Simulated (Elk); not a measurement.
# AlSn (P-6m2) in Elk: further runs, part 2 of 2

Elk 11.2.3 (patched build). Earlier steps stand in the parts before.

## Step 3: Equation of state, PBEsol, 24.23 Å³/atom (volume scaled by 0.96)

Input file elk.in:

```
tasks
  0

xctype
  22

rgkmax
  10.0

gmaxvr
  20.0

lmaxapw
  10

lmaxo
  10

nrmtscf
  1.5

nxlo
  2

lorbcnd
  .true.

nempty
  8

epspot
  1e-06

epsengy
  1e-05

maxscl
  120

stype
  3

swidth
  0.001837466

tforce
  .true.

sppath
  './'

avec
  7.82605036304 0.00000000000 0.00000000000
  -3.91302518143 6.77755842562 0.00000000000
  0.00000000000 0.00000000000 6.16457839168

atoms
  2
  'Sn.in'
  1
  0.3333333333 0.6666666667 0.5000000000   0.000 0.000 0.000
  'Al.in'
  1
  0.0000000000 0.0000000000 0.0000000000   0.000 0.000 0.000

ngridk
  7 7 8
```

Input file Sn.in:

```
 'Sn'                                       : spsymb
 'tin'                                      : spname
  -50.0000                                  : spzn
   216395.0922                              : spmass
  0.282843E-06    2.6000    49.2770    600    : rminsp, rmt, rmaxsp, nrmt
  17                                        : nstsp
   1   0   1   2.00000  T                   : nsp, lsp, ksp, occsp, spcore
   2   0   1   2.00000  T
   2   1   1   2.00000  T
   2   1   2   4.00000  T
   3   0   1   2.00000  T
   3   1   1   2.00000  T
   3   1   2   4.00000  T
   3   2   2   4.00000  T
   3   2   3   6.00000  T
   4   0   1   2.00000  T
   4   1   1   2.00000  F
   4   1   2   4.00000  F
   4   2   2   4.00000  F
   4   2   3   6.00000  F
   5   0   1   2.00000  F
   5   1   1   1.00000  F
   5   1   2   1.00000  F
   1                                        : apword
    0.1500   0  F                           : apwe0, apwdm, apwve
   0                                        : nlx
   5                                        : nlorb
   0   2                                    : lorbl, lorbord
    0.1500   0  F                           : lorbe0, lorbdm, lorbve
    0.1500   1  F
   1   2                                    : lorbl, lorbord
    0.1500   0  F                           : lorbe0, lorbdm, lorbve
    0.1500   1  F
   2   2                                    : lorbl, lorbord
    0.1500   0  F                           : lorbe0, lorbdm, lorbve
    0.1500   1  F
   1   2                                    : lorbl, lorbord
    0.1500   0  F                           : lorbe0, lorbdm, lorbve
   -3.1993   0  T
   2   2                                    : lorbl, lorbord
    0.1500   0  F                           : lorbe0, lorbdm, lorbve
   -0.9327   0  T
```

Input file Al.in:

```
 'Al'                                       : spsymb
 'aluminium'                                : spname
  -13.0000                                  : spzn
   49184.33496                              : spmass
  0.554700E-06    2.2000    55.3437    400    : rminsp, rmt, rmaxsp, nrmt
   6                                        : nstsp
   1   0   1   2.00000  T                   : nsp, lsp, ksp, occsp, spcore
   2   0   1   2.00000  T
   2   1   1   2.00000  F
   2   1   2   4.00000  F
   3   0   1   2.00000  F
   3   1   1   1.00000  F
   1                                        : apword
    0.1500   0  F                           : apwe0, apwdm, apwve
   0                                        : nlx
  4    : nlorb
   0   2                                    : lorbl, lorbord
    0.1500   0  F                           : lorbe0, lorbdm, lorbve
    0.1500   1  F
   1   2                                    : lorbl, lorbord
    0.1500   0  F                           : lorbe0, lorbdm, lorbve
    0.1500   1  F
   1   2                                    : lorbl, lorbord
    0.1500   0  F                           : lorbe0, lorbdm, lorbve
   -2.5562   0  T
   2   2
    0.3000   0  F
    0.3000   1  F
```

Potentials or basis: APW+lo converged.

Started as:

```
OMP_NUM_THREADS=2 elk
```

Wall time 3.3 min (2 threads of Arm Neoverse V2, shared host); peak memory 0.27 GiB.

It converged, with:

- Free energy: -174661.2761 eV
- Band gap on the k mesh: none (metal or under the smearing width)
- Density of states at the Fermi level: 0.53 states/eV per cell

Caveat: some core charge leaks from the spheres.

## Step 4: Equation of state, PBEsol, 24.73 Å³/atom (volume scaled by 0.98)

Changes to elk.in since step 3:

```diff
@@ -52,5 +52,5 @@
 avec
-  7.82605036304 0.00000000000 0.00000000000
-  -3.91302518143 6.77755842562 0.00000000000
-  0.00000000000 0.00000000000 6.16457839168
+  7.88002482984 0.00000000000 0.00000000000
+  -3.94001241482 6.82430168495 0.00000000000
+  0.00000000000 0.00000000000 6.20709406891
```

Sn.in is that of step 3.

Al.in is that of step 3.

Started as:

```
OMP_NUM_THREADS=2 elk
```

It took 3.4 min on 2 threads of Arm Neoverse V2, shared host; peak memory 0.28 GiB.

It converged, with:

```
Free energy                          : -174661.2748 eV
Band gap on the k mesh               : none (metal or under the smearing width)
Density of states at the Fermi level : 0.46 states/eV per cell
```

Caveat: some core charge leaks from the spheres.

## Step 5: Equation of state, PBEsol, 25.24 Å³/atom

Changes to elk.in since step 4:

```diff
@@ -52,5 +52,5 @@
 avec
-  7.88002482984 0.00000000000 0.00000000000
-  -3.94001241482 6.82430168495 0.00000000000
-  0.00000000000 0.00000000000 6.20709406891
+  7.93326985593 0.00000000000 0.00000000000
+  -3.96663492787 6.87041323018 0.00000000000
+  0.00000000000 0.00000000000 6.24903516604
```

Sn.in is that of step 4.

Al.in is that of step 4.

Started as:

```
OMP_NUM_THREADS=2 elk
```

Run time: 3.6 min. Hardware: 2 threads of Arm Neoverse V2, shared host; peak memory 0.28 GiB.

The run converged. Its results:

| Item | Value |
| --- | --- |
| Free energy | -174661.2667 eV |
| Band gap on the k mesh | none (metal or under the smearing width) |
| Density of states at the Fermi level | 0.41 states/eV per cell |

Caveat: some core charge leaks from the spheres.

## Step 6: Equation of state, PBEsol, 25.74 Å³/atom (volume scaled by 1.02)

Changes to elk.in since step 5:

```diff
@@ -52,5 +52,5 @@
 avec
-  7.93326985593 0.00000000000 0.00000000000
-  -3.96663492787 6.87041323018 0.00000000000
-  0.00000000000 0.00000000000 6.24903516604
+  7.98580959805 0.00000000000 0.00000000000
+  -3.99290479893 6.91591398155 0.00000000000
+  0.00000000000 0.00000000000 6.29042071090
```

Sn.in is that of step 5.

Al.in is that of step 5.

Potentials or basis: APW+lo converged.

Started as:

```
OMP_NUM_THREADS=2 elk
```

It took 3.7 min on 2 threads of Arm Neoverse V2, shared host; peak memory 0.28 GiB.

The run converged. Its results:

```yaml
Free_energy: -174661.2525 eV
Band_gap_on_the_k_mesh: none (metal or under the smearing width)
Density_of_states_at_the_Fermi_level: 0.38 states/eV per cell
```

Caveat: some core charge leaks from the spheres.

## Step 7: Equation of state, PBEsol, 26.25 Å³/atom (volume scaled by 1.04)

Changes to elk.in since step 6:

```diff
@@ -52,5 +52,5 @@
 avec
-  7.98580959805 0.00000000000 0.00000000000
-  -3.99290479893 6.91591398155 0.00000000000
-  0.00000000000 0.00000000000 6.29042071090
+  8.03766695762 0.00000000000 0.00000000000
+  -4.01883347862 6.96082377228 0.00000000000
+  0.00000000000 0.00000000000 6.33126874319
```

Sn.in is that of step 6.

Al.in is that of step 6.

Started as:

```
OMP_NUM_THREADS=2 elk
```

Wall time 3.8 min (2 threads of Arm Neoverse V2, shared host); peak memory 0.28 GiB.

It converged, with:

- Free energy: -174661.2330 eV
- Band gap on the k mesh: none (metal or under the smearing width)
- Density of states at the Fermi level: 0.38 states/eV per cell

Caveat: some core charge leaks from the spheres.

## Step 8: Equation of state, PBEsol, 26.75 Å³/atom (volume scaled by 1.06)

Changes to elk.in since step 7:

```diff
@@ -52,5 +52,5 @@
 avec
-  8.03766695762 0.00000000000 0.00000000000
-  -4.01883347862 6.96082377228 0.00000000000
-  0.00000000000 0.00000000000 6.33126874319
+  8.08886366893 0.00000000000 0.00000000000
+  -4.04443183437 7.00516142480 0.00000000000
+  0.00000000000 0.00000000000 6.37159638308
```

Sn.in is that of step 7.

Al.in is that of step 7.

Started as:

```
OMP_NUM_THREADS=2 elk
```

It took 3.9 min on 2 threads of Arm Neoverse V2, shared host; peak memory 0.29 GiB.

Results (log left out):

- Free energy: -174661.2089 eV
- Band gap on the k mesh: none (metal or under the smearing width)
- Density of states at the Fermi level: 0.35 states/eV per cell

Caveat: some core charge leaks from the spheres.

## Step 9: Equation of state, PBEsol

Potentials or basis: APW+lo converged.

This step only gathers the single runs of the series.

What came out:

* Equilibrium volume: 24.39 Å³/atom
* Bulk modulus at fixed shape and positions: 57 GPa
* Pressure derivative of the bulk modulus: 4.9

Energy against volume, from the lowest point:
```tsv
volume (Å³/atom)	energy (meV/atom)
23.722	3.17
24.227	0.00
24.731	0.64
25.236	4.69
25.741	11.78
26.245	21.53
26.750	33.60
```

Caveat: the cell was scaled at fixed shape and fractional positions, which overstates the stiffness of a crystal with free parameters, most of all of layers and chains.
